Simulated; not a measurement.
# CuI: response to strain

CuI is deformed so: equal xx and yy strain of +1 %. What stress and forces result, by LAPW, PAW and all-electron datasets made for the crystal?

Program: an electronic-structure code. Level of theory: DFT PBEsol, scalar-relativistic. These are calculated values, not measurements.

**1. Starting point**

The structure is hexagonal, space group P6_3mc (No. 186). Conventional cell: a = 4.310 Å, b = 4.310 Å, c = 7.090 Å, α = 90.00°, β = 90.00°, γ = 120.00°. Cu (site symmetry 3m) has 4 I at 2.62 to 2.73 Å as nearest neighbours. Around I (site symmetry 3m) lie 4 Cu at 2.62 to 2.73 Å.

Structure file:

```
CELL_PARAMETERS angstrom
4.31000 0.00000 0.00000
-2.15500 3.73257 0.00000
0.00000 0.00000 7.09000
ATOMIC_POSITIONS crystal
Cu 0.33333 0.66667 0.00000
Cu 0.66667 0.33333 0.50000
I 0.33333 0.66667 0.38500
I 0.66667 0.33333 0.88500
```

Atoms are numbered in the order of the input: Cu1, Cu2, I3, I4.

**2. After the deformation**

Space group P6_3mc before, P6_3mc after.

**3. Full-potential LAPW**

input.yaml reads:

```yaml
crystal:
  lattice:
    - [4.3531002229, 0.0, 0.0]
    - [-2.1765501115, 3.7698953782, 0.0]
    - [0.0, 0.0, 7.09]
  atoms:
    - { symbol: Cu, position: [0.3333333333, 0.6666666667, 0.0] }
    - { symbol: Cu, position: [0.6666666667, 0.3333333333, 0.5] }
    - { symbol: I, position: [0.3333333333, 0.6666666667, 0.385] }
    - { symbol: I, position: [0.6666666667, 0.3333333333, 0.885] }
kpoints:
  mp_grid: { grid: [11, 11, 6] }
  band_path:
    path:
      - [0.0, 0.0, 0.0]
      - [0.5, 0.0, 0.0]
      - [0.3333333333, 0.3333333333, 0.0]
      - [0.0, 0.0, 0.0]
      - [0.0, 0.0, 0.5]
      - [0.5, 0.0, 0.5]
      - [0.3333333333, 0.3333333333, 0.5]
      - [0.0, 0.0, 0.5]
      - [0.5, 0.0, 0.5]
    npoints: 5
scf:
  occupations: { method: fermi_dirac, width: 0.03 }
hamiltonian:
  xc: pbesol
  pseudopotentials: { kind: all_electron, lapw: { basis_error: 0.001 } }
output:
  forces: true
  stress: true
  eigenvalues: true
```

Launch:

```
$ dft run input.yaml --threads 1 --pin off --max-ram 6144MiB --backend cpu --events-out ev --progress --plain --runs-dir out
```

What it wrote:

```text
LAPW: plane waves up to 8.546 Å⁻¹, error target 1.0e-3 eV per atom; small_component_spin mean_spin; Cu in spheres of 1.310 Å, 19 of its electrons in bands, Dirac shells []; I in spheres of 1.333 Å, 25 of its electrons in bands, Dirac shells []
Engine: dft
Pseudopotentials: kind: all_electron
Pseudopotential: Cu, LAPW, valence charge 19, Koelling and Harmon's equation, gaussian nucleus
Pseudopotential: I, LAPW, valence charge 25, Koelling and Harmon's equation, gaussian nucleus
Functional definition: PBEsol
  exchange = pbesol_x
  correlation = pbesol_c
Crystal: 4 atoms, lattice volume = 116.352 Å³
Basis set: ecut = 278.25409993396255 eV, 1237 PW (Γ), exchange–correlation at level 2
Bands: 53, of which v1, the nominal top of the filled ones, is band 44 counted from 1 (43 counted from 0)
Symmetry: 12 space group operations
Space group: P63mc (ITA 186), of the structure as read, at distance tolerance 4.9e-5 Å
k-points: 64 of 726 (time reversal used)
Non-local potential: Cu, projectors of the file, none
Non-local potential: I, projectors of the file, none
Initial density: superposition of atomic densities (chi_scale 0.1, normalization cell, long waves kept (reshape's long-wave potential 0.00 eV rms))
Initial wavefunctions: plane waves of lowest kinetic energy (no species holds an atomic orbital)
Functional: x = pbesol(κ = 0.804, μ = 0.12345679012345678), c = pbesol(β = 0.046)
iter 1 solved again at ethr=3.18e-4 eV; its pass at ethr=1.00e-1 eV (dr2=2.80e-1 eV) is discarded
SCF iter   1: F=—  HF=-477119.131063 eV  |F-HF|=—  |Δ(HF+E_count)|=         —  Δρ=1.61e-2  dr2=2.82e-1  ethr=3.18e-4  ⟨swp⟩=2.9  Hψ=22730  notcnv=0
preconditioner: auto → Resta (q_TF=auto, 2.604 Å⁻¹)  ε∞=6.8  [insulator: Δε(μ)=0.258 eV  Ē_g=8.575 eV  σ=0.030 eV  W_gap=0.97  n_scr=34 (ndim 8)  ℏωp=20.7 eV  f_vac=0.222  D(μ)=0.01/eV (n_scr^D=0)  ε∞_Penn≈6.8]
SCF iter   2: F=—  HF=-477119.797986 eV  |F-HF|=—  |Δ(HF+E_count)|=   6.67e-1  Δρ=1.14e-2  dr2=2.66e-1  ethr=3.18e-4  ⟨swp⟩=3.0  Hψ=11877  notcnv=0
SCF iter   3: F=—  HF=-477118.767658 eV  |F-HF|=—  |Δ(HF+E_count)|=    1.03e0  Δρ=6.86e-3  dr2=6.75e-2  ethr=3.02e-4  ⟨swp⟩=3.0  Hψ=10921  notcnv=0
SCF iter   4: F=—  HF=-477118.669186 eV  |F-HF|=—  |Δ(HF+E_count)|=   9.85e-2  Δρ=3.06e-3  dr2=1.10e-2  ethr=7.67e-5  ⟨swp⟩=3.0  Hψ=10945  notcnv=0
iter 5 solved again at ethr=9.14e-7 eV; its pass at ethr=1.25e-5 eV (dr2=8.04e-4 eV) is discarded
SCF iter   5: F=—  HF=-477118.660601 eV  |F-HF|=—  |Δ(HF+E_count)|=         —  Δρ=7.03e-4  dr2=8.01e-4  ethr=9.14e-7  ⟨swp⟩=2.0  Hψ=16640  notcnv=0
the basis was enlarged: its passes take 163.7 KiB over the memory plan, 1 of 1 planned eigensolver slots
SCF iter   6: F=—  HF=-477118.660545 eV  |F-HF|=—  |Δ(HF+E_count)|=   5.62e-5  Δρ=2.37e-4  dr2=1.58e-4  ethr=9.10e-7  ⟨swp⟩=2.5  Hψ=9794  notcnv=0
SCF iter   7: F=—  HF=-477118.660647 eV  |F-HF|=—  |Δ(HF+E_count)|=   1.02e-4  Δρ=1.50e-4  dr2=5.51e-5  ethr=1.80e-7  ⟨swp⟩=3.0  Hψ=9924  notcnv=0
SCF iter   8: F=—  HF=-477118.660692 eV  |F-HF|=—  |Δ(HF+E_count)|=   4.51e-5  Δρ=4.52e-5  dr2=5.45e-6  ethr=6.26e-8  ⟨swp⟩=3.0  Hψ=10426  notcnv=0
SCF iter   9: F=—  HF=-477118.660698 eV  |F-HF|=—  |Δ(HF+E_count)|=   6.16e-6  Δρ=1.23e-5  dr2=2.79e-7  ethr=6.19e-9  ⟨swp⟩=3.0  Hψ=10731  notcnv=0
SCF iter  10: F=—  HF=-477118.660698 eV  |F-HF|=—  |Δ(HF+E_count)|=   3.76e-7  Δρ=3.23e-6  dr2=1.72e-8  ethr=3.17e-10  ⟨swp⟩=3.0  Hψ=10701  notcnv=0
SCF iter  11: F=-477118.660698 eV  HF=-477118.660698 eV  |F-HF|=9.84e-9  |Δ(HF+E_count)|=   6.98e-9  Δρ=9.69e-7  dr2=2.15e-9  ethr=1.96e-11  ⟨swp⟩=3.0  Hψ=10732  notcnv=0
SCF 1 converged in 11 iterations: F = -477118.660698 eV  dr2 = 2.15e-9
NSCF: frozen V_eff on 41 k-points
SCF converged after 11 iterations
Free energy (F): -477118.660698 eV
Harris-Foulkes:  -477118.660698 eV  (|F-HF|=9.84e-9)
Internal energy: -477118.660698 eV  (E = F + TS)
E sigma→0 (E₀):  -477118.660698 eV
Fermi energy:    8.991055 eV
--- Per-component energies (eV) ---
  E_band       = -3736.153017
  E_kinetic    = 501208.847022
  E_xc         = -13324.661820
  E_electrostatic = -965002.845901  (all electrons and nuclei)
  E_smearing   = -0.000000  (= −TS)
  E_closure    = 0.000000  (closes the sum)
  E_atoms      = -477106.223302  (free atoms, spherical and without spin; not in F)
  Σ components = -477118.660698   (vs F -477118.660698, Δ=0.00e0)
  Basis errors (estimates in eV, not in F): energy 4.5e-4 per atom: plane waves 4.0e-4 (2.3e-4 summed), levels above the bands 9.5e-107, relativity 1.2e-8, radial functions 4.6e-5, core shells 7.8e-9; eigenvalues (radial functions only) 9.3e-7; not estimated: angular momenta, meshes, grids; target (lapw.basis_error) 1.0e-3; muffin-tin radii Cu 1.310 Å, I 1.333 Å
--- Forces (eV/Å), atoms counted from 1 ---
  atom   1  Cu     0.00000000    -0.00000000     0.09815170
  atom   2  Cu    -0.00000000     0.00000000     0.09815170
  atom   3  I      0.00000000    -0.00000000    -0.09815318
  atom   4  I     -0.00000000     0.00000000    -0.09815318
  max |Σ_I F_I| component: 2.96e-6 eV/Å
--- Stress (GPa, compression-positive) ---
       -3.813990       0.000000      -0.000000
       -0.000000      -3.813990      -0.000000
       -0.000000       0.000000      -3.849876
  P = ⅓ Tr σ = -3.8260 GPa (-38.260 kbar)
--- Band table (eV; the first three rows and the last of 64) ---
  k-point 0: bands = ["-167.1176", "-167.1176", "-114.1835", "-114.1835", "-114.1835", "-114.1835", "-114.1760", "-114.1760", "-102.5462", "-102.5462", "-60.1195", "-60.1195", "-60.1195", "-60.1195", "-60.1049", "-60.1049", "-37.0958", "-37.0958", "-37.0958", "-37.0958", "-37.0866", "-37.0865", "-37.0862", "-37.0862", "-37.0859", "-37.0859", "-5.3497", "-4.8562", "3.2140", "4.9230", "4.9230", "4.9807", "4.9807", "5.1554", "6.7294", "6.7294", "6.8350", "6.8350", "6.8863", "7.9063", "7.9063", "8.3595", "8.4947", "8.4947", "9.4445", "10.2534", "13.3071", "13.3071", "13.5721", "14.3812", "14.3812", "16.0218", "16.3751"]
  k-point 1: bands = ["-167.1176", "-167.1176", "-114.1835", "-114.1835", "-114.1835", "-114.1835", "-114.1760", "-114.1760", "-102.5462", "-102.5462", "-60.1195", "-60.1195", "-60.1195", "-60.1195", "-60.1049", "-60.1049", "-37.0958", "-37.0958", "-37.0958", "-37.0958", "-37.0866", "-37.0865", "-37.0862", "-37.0862", "-37.0860", "-37.0860", "-5.3199", "-4.8931", "3.3281", "4.9258", "4.9258", "4.9757", "4.9757", "5.0029", "6.7388", "6.7388", "6.8307", "6.8307", "6.9407", "7.9403", "7.9403", "8.0589", "8.4498", "8.4498", "9.8646", "10.3032", "13.3409", "13.3409", "13.3601", "14.2510", "14.2510", "15.5689", "16.4132"]
  k-point 2: bands = ["-167.1176", "-167.1176", "-114.1835", "-114.1835", "-114.1835", "-114.1835", "-114.1760", "-114.1760", "-102.5462", "-102.5462", "-60.1195", "-60.1195", "-60.1195", "-60.1195", "-60.1049", "-60.1049", "-37.0958", "-37.0958", "-37.0957", "-37.0957", "-37.0866", "-37.0866", "-37.0862", "-37.0862", "-37.0860", "-37.0860", "-5.2363", "-4.9905", "3.6476", "4.6066", "4.9341", "4.9341", "4.9628", "4.9628", "6.7628", "6.7628", "6.8164", "6.8164", "7.0954", "7.6522", "8.0375", "8.0375", "8.3315", "8.3315", "10.4311", "10.4395", "13.2010", "13.4566", "13.4566", "13.9628", "13.9628", "14.6282", "16.6366"]
  k-point 63: bands = ["-167.1176", "-167.1176", "-114.1835", "-114.1835", "-114.1835", "-114.1835", "-114.1760", "-114.1760", "-102.5462", "-102.5462", "-60.1195", "-60.1195", "-60.1195", "-60.1195", "-60.1049", "-60.1049", "-37.0957", "-37.0957", "-37.0955", "-37.0955", "-37.0865", "-37.0865", "-37.0861", "-37.0861", "-37.0860", "-37.0860", "-4.7276", "-4.7276", "3.3058", "3.3058", "4.2816", "4.2816", "5.1378", "5.1378", "6.6774", "6.6774", "6.8377", "6.8377", "6.9496", "6.9496", "7.0833", "7.0833", "7.5219", "7.5219", "11.6618", "11.6618", "13.5135", "13.5135", "14.0066", "14.0066", "15.8930", "15.8930", "16.7627"]
```

It took 1.7 min on 1 thread of Intel Xeon 6975P-C (Granite Rapids), shared host; peak memory 0.78 GiB.

In short: pressure -3.83 GPa; gap 0.95 eV, direct at Γ; largest force 0.098 eV/Å.

**4. PAW with frozen cores**

input.yaml reads:

```yaml
crystal:
  lattice:
    - [4.3531002229, 0.0, 0.0]
    - [-2.1765501115, 3.7698953782, 0.0]
    - [0.0, 0.0, 7.09]
  atoms:
    - { symbol: Cu, position: [0.3333333333, 0.6666666667, 0.0] }
    - { symbol: Cu, position: [0.6666666667, 0.3333333333, 0.5] }
    - { symbol: I, position: [0.3333333333, 0.6666666667, 0.385] }
    - { symbol: I, position: [0.6666666667, 0.3333333333, 0.885] }
kpoints:
  mp_grid: { grid: [11, 11, 6] }
scf:
  occupations: { method: fermi_dirac, width: 0.03 }
hamiltonian:
  xc: pbesol
  pseudopotentials: { kind: paw }
output:
  forces: true
  stress: true
  eigenvalues: true
  efg: { contact_densities: true }
```

Launch:

```
$ dft run input.yaml --threads 1 --pin off --max-ram 6144MiB --backend cpu --events-out ev --progress --plain --runs-dir out
```

What it wrote:

```text
I: output.efg is read without spin–orbit coupling, which moves field gradients at and beside such atoms by some per cent and up to a factor of two; PAW files take it under magnetization.noncollinear and magnetization.spin_orbit
[... 1 set-up line as earlier in the session ...]
Pseudopotentials: kind: paw
Pseudopotential: Cu, paw, valence charge 19, recommended cutoff 420 eV (normal)
Pseudopotential: I, paw, valence charge 17, recommended cutoff 420 eV (normal)
[... 3 set-up lines as earlier in the session ...]
Crystal: 4 atoms, lattice volume = 116.352 Å³
Basis set: ecut = 420 eV, 2297 PW (Γ), exchange–correlation on 60×60×96 points (8 copies of the dense FFT grid, shifted against one another)
Bands: 44, of which v1, the nominal top of the filled ones, is band 36 counted from 1 (35 counted from 0)
[... 2 set-up lines as earlier in the session ...]
k-points: 64 of 726 (time reversal used)
Non-local potential: Cu, projectors of the file, l = 0: 3, l = 1: 2, l = 2: 3, l = 3: 1
Non-local potential: I, projectors of the file, l = 0: 2, l = 1: 2, l = 2: 2, l = 3: 2
PAW form: soft (Blöchl's): semilocal exchange-correlation on the pseudo side does not see the compensation charge
PAW frozen core: Cu, regenerated for the run's functional, and the local potential with it (the file was generated under x = pbe(κ = 0.804, μ = 0.2195149727645171), c = pbe(β = 0.06672455060314922))
PAW frozen core: I, regenerated for the run's functional, and the local potential with it (the file was generated under x = pbe(κ = 0.804, μ = 0.2195149727645171), c = pbe(β = 0.06672455060314922))
PAW one-centre angular grid: Cu, 590 points (default); XC on 64 Gauss nodes
PAW one-centre angular grid: I, 590 points (default); XC on 64 Gauss nodes
Initial density: superposition of atomic densities (neutral atoms: chi_scale 0, normalization atom), corrected by the library's trained network
Initial wavefunctions: pseudopotential atomic-orbital guess
[... 1 set-up line as earlier in the session ...]
SCF iter   1: F=—  HF=-28042.415402 eV  |F-HF|=—  |Δ(HF+E_count)|=         —  Δρ=7.60e-3  dr2=3.93e-2  ethr=1.77e-3  ⟨swp⟩=7.7  Hψ=12463  notcnv=0  defer=17
preconditioner: auto → Resta (q_TF=auto, 2.519 Å⁻¹)  ε∞=6.7  [insulator: Δε(μ)=0.868 eV  Ē_g=8.638 eV  σ=0.030 eV  W_gap=1.00  n_scr=34 (ndim 8)  ℏωp=20.7 eV  f_vac=0.190  D(μ)=0.00/eV (n_scr^D=0)  ε∞_Penn≈6.7]
SCF iter   2: F=—  HF=-28042.412410 eV  |F-HF|=—  |Δ(HF+E_count)|=   2.99e-3  Δρ=5.31e-3  dr2=2.12e-2  ethr=5.46e-5  ⟨swp⟩=2.3  Hψ=6044  notcnv=0  defer=168
SCF iter   3: F=—  HF=-28042.405830 eV  |F-HF|=—  |Δ(HF+E_count)|=   6.58e-3  Δρ=1.48e-3  dr2=2.79e-3  ethr=2.94e-5  ⟨swp⟩=2.0  Hψ=3852  notcnv=0  defer=104
automatic band count: iteration 3 solves 43 bands in place of 44: the levels show a gap, and the empty bands left out lie too high to hold charge; the band table lists the bands solved (type scf.n_extra_bands for more)
SCF iter   4: F=—  HF=-28042.405475 eV  |F-HF|=—  |Δ(HF+E_count)|=   3.55e-4  Δρ=4.11e-4  dr2=1.53e-4  ethr=3.88e-6  ⟨swp⟩=2.0  Hψ=3915  notcnv=0  defer=104
SCF iter   5: F=—  HF=-28042.405546 eV  |F-HF|=—  |Δ(HF+E_count)|=   7.10e-5  Δρ=1.36e-4  dr2=4.13e-5  ethr=2.13e-7  ⟨swp⟩=2.0  Hψ=3670  notcnv=0  defer=104
SCF iter   6: F=—  HF=-28042.405599 eV  |F-HF|=—  |Δ(HF+E_count)|=   5.38e-5  Δρ=4.87e-5  dr2=2.74e-6  ethr=5.73e-8  ⟨swp⟩=2.0  Hψ=3800  notcnv=0  defer=104
SCF iter   7: F=—  HF=-28042.405603 eV  |F-HF|=—  |Δ(HF+E_count)|=   3.81e-6  Δρ=3.25e-5  dr2=1.06e-6  ethr=3.80e-9  ⟨swp⟩=2.0  Hψ=4440  notcnv=0  defer=104
SCF iter   8: F=-28042.405604 eV  HF=-28042.405604 eV  |F-HF|=1.08e-7  |Δ(HF+E_count)|=   9.31e-7  Δρ=5.22e-6  dr2=5.03e-8  ethr=1.39e-10  ⟨swp⟩=8.2  Hψ=13509  notcnv=0
SCF 1 converged in 8 iterations: F = -28042.405604 eV  dr2 = 5.03e-8
SCF converged after 8 iterations
Free energy (F): -28042.405604 eV
Harris-Foulkes:  -28042.405604 eV  (|F-HF|=1.08e-7)
Internal energy: -28042.405604 eV  (E = F + TS)
E sigma→0 (E₀):  -28042.405604 eV
Fermi energy:    7.901101 eV
--- Per-component energies (eV) ---
  E_band       = -1776.034676
  E_kinetic    = 978.118340
  E_local      = -15480.256451  (includes V_loc(G=0)·N_el)
  E_nonlocal   = 636.534175
  E_hartree    = 7176.686546
  E_xc         = -425.931635
  E_vxc        = -479.228130  (∫ρ·V_xc dr)
  E_paw        = -12753.911707  (= ΣΔE_a)
  E_vpaw       = -1784.571697  (= ΣTr[D̂ρ^β])
  E_aug_tail   = 0.000460  (compensation charges beyond the density's cutoff)
  E_ewald      = -8174.882021
  E_core_change = 1.236689  (= ΣΔE_core)
  E_smearing   = -0.000000  (= −TS)
  E_closure    = 0.000000  (closes the sum)
  Σ components = -28042.405604   (vs F -28042.405604, Δ=0.00e0)
--- Forces (eV/Å), atoms counted from 1 ---
  atom   1  Cu    -0.00000000     0.00000000     0.09829961
  atom   2  Cu     0.00000000    -0.00000000     0.09829961
  atom   3  I     -0.00000000     0.00000000    -0.09828662
  atom   4  I      0.00000000    -0.00000000    -0.09828662
  max |Σ_I F_I| component: 2.60e-5 eV/Å
--- Stress (GPa, compression-positive) ---
       -3.825664      -0.000000      -0.000000
       -0.000000      -3.825664       0.000000
       -0.000000       0.000000      -3.862859
  P = ⅓ Tr σ = -3.8381 GPa (-38.381 kbar)
--- PAW observables at the nuclei: V_zz in 10²¹ V/m², potentials from the cell's mean, atoms counted from 1 ---
  atom   1  Cu V_zz =    +0.530290   η = 0.0000   by run symmetry: allowed
            electrostatic potential = -3754.502496 V   contact ρ = 147236.981428 e/Å³
  atom   2  Cu V_zz =    +0.530290   η = 0.0000   by run symmetry: allowed
            electrostatic potential = -3754.502496 V   contact ρ = 147236.981428 e/Å³
  atom   3  I  V_zz =    -3.189715   η = 0.0000   by run symmetry: allowed
            electrostatic potential = -8886.937882 V   contact ρ = 1601674.286286 e/Å³
  atom   4  I  V_zz =    -3.189715   η = 0.0000   by run symmetry: allowed
            electrostatic potential = -8886.937882 V   contact ρ = 1601674.286286 e/Å³
--- Band table (eV; the first three rows and the last of 64) ---
  k-point 0: bands = ["-103.6359", "-103.6359", "-61.2080", "-61.2080", "-61.2080", "-61.2080", "-61.1920", "-61.1919", "-38.1904", "-38.1904", "-38.1904", "-38.1904", "-38.1803", "-38.1803", "-38.1801", "-38.1800", "-38.1800", "-38.1800", "-6.4387", "-5.9446", "2.1231", "3.8330", "3.8330", "3.8911", "3.8911", "4.0662", "5.6400", "5.6400", "5.7459", "5.7459", "5.7975", "6.8164", "6.8164", "7.2708", "7.4053", "7.4053", "8.3540", "9.1629", "12.2168", "12.2168", "12.4821", "13.2912", "13.2912"]
  k-point 1: bands = ["-103.6359", "-103.6359", "-61.2080", "-61.2080", "-61.2080", "-61.2080", "-61.1920", "-61.1919", "-38.1904", "-38.1904", "-38.1904", "-38.1904", "-38.1803", "-38.1803", "-38.1801", "-38.1800", "-38.1800", "-38.1800", "-6.4088", "-5.9815", "2.2373", "3.8358", "3.8358", "3.8861", "3.8861", "3.9136", "5.6493", "5.6493", "5.7415", "5.7415", "5.8518", "6.8505", "6.8505", "6.9699", "7.3604", "7.3604", "8.7743", "9.2127", "12.2507", "12.2507", "12.2700", "13.1611", "13.1611"]
  k-point 2: bands = ["-103.6360", "-103.6359", "-61.2080", "-61.2080", "-61.2080", "-61.2080", "-61.1920", "-61.1920", "-38.1904", "-38.1904", "-38.1904", "-38.1904", "-38.1802", "-38.1802", "-38.1801", "-38.1801", "-38.1800", "-38.1800", "-6.3252", "-6.0791", "2.5571", "3.5170", "3.8442", "3.8442", "3.8732", "3.8732", "5.6735", "5.6735", "5.7272", "5.7272", "6.0066", "6.5632", "6.9477", "6.9477", "7.2420", "7.2420", "9.3406", "9.3488", "12.1111", "12.3666", "12.3666", "12.8729", "12.8729"]
  k-point 63: bands = ["-103.6359", "-103.6359", "-61.2080", "-61.2080", "-61.2080", "-61.2080", "-61.1920", "-61.1920", "-38.1903", "-38.1903", "-38.1902", "-38.1902", "-38.1803", "-38.1803", "-38.1802", "-38.1802", "-38.1797", "-38.1797", "-5.8159", "-5.8159", "2.2151", "2.2151", "3.1911", "3.1911", "4.0479", "4.0479", "5.5875", "5.5875", "5.7486", "5.7486", "5.8601", "5.8601", "5.9940", "5.9940", "6.4325", "6.4325", "10.5710", "10.5710", "12.4245", "12.4245", "12.9169", "12.9169", "14.8034"]
```

Wall time 15 s (1 thread of Intel Xeon 6975P-C (Granite Rapids), shared host); peak memory 0.58 GiB.

Result: pressure -3.84 GPa; gap on the k mesh 0.95 eV; largest force 0.098 eV/Å; Vzz Cu1 0.53 (η = 0.00), I3 -3.19 (η = 0.00) (10²¹ V/m²).

[end of part 1 of 2]
